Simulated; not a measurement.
**Te³⁺ in [Kr] 4d10 5s2 5p1: an all-electron calculation**

Aim: the levels, the sizes of the orbitals and the parts of the energy of the tellurium ion Te3+.

The numbers are computed with a radial shooting solver on a logarithmic mesh, Libxc functionals (scalar-relativistic Kohn-Sham, LDA (Slater exchange, Perdew-Wang correlation), spin-unpolarised, spherical densities, finite nucleus), except any that are marked as measured or tabulated.

### 1 The system

| Item | Value |
| --- | --- |
| element | tellurium (Z = 52) |
| charge | +3 |
| electrons | 49 |
| configuration | [Kr] 4d10 5s2 5p1 |
| nuclear rms radius | 4.7423 fm |

The outer shells:

Te³⁺
```
[Kr] core
4d [↑↓][↑↓][↑↓][↑↓][↑↓]
5s [↑↓]
5p [↑ ][  ][  ]
```

### 2 The calculation

Settings of this run:

```text
Z 52
configuration [Kr] 4d10 5s2 5p1 6s0 4f0
relativity scalar-relativistic
functional lda,pw
spin unpolarised
nucleus finite rms 4.7423 fm
c 137.035999084
```

Run with:

```
$ python run_ks.py task.json out
```

All runs below come from this command, one after another.

What does the calculation give?

**Answer**, as computed:

```
                        quantity                value
                    total energy  -6786.60848 hartree
exchange-correlation share of it               2.49 %
                            −T/E               1.0474
          highest occupied level       5p, -31.985 eV
    most extended occupied level  5p, <r> = 2.22 bohr
 radius at density 0.001 e/bohr³            3.60 bohr
    maxima of the radial density                    4
         ionisation energy, NIST     37.416 (exp.) eV
```

The radial density shows 4 maxima for 5 occupied principal shells; where shells overlap, one shows as a shoulder or not at all. −T/E is 1.047: with relativity the kinetic term as defined here no longer equals −E. The top level binds by 31.985 eV, 85 % of the NIST ionisation energy of 37.416 eV; the potential of a semilocal functional falls off too fast, so its top eigenvalue is too shallow. Spin polarisation and multiplet splitting are left out. Spin-orbit splitting is averaged out at the scalar-relativistic level.

**Sources of the measured values.**

From NIST: ionisation energy of Te³⁺ 37.4155 eV.

Time and hardware: the run behind this needed 0.15 s of wall time on one thread of Arm Neoverse N1. The host was shared with other jobs.
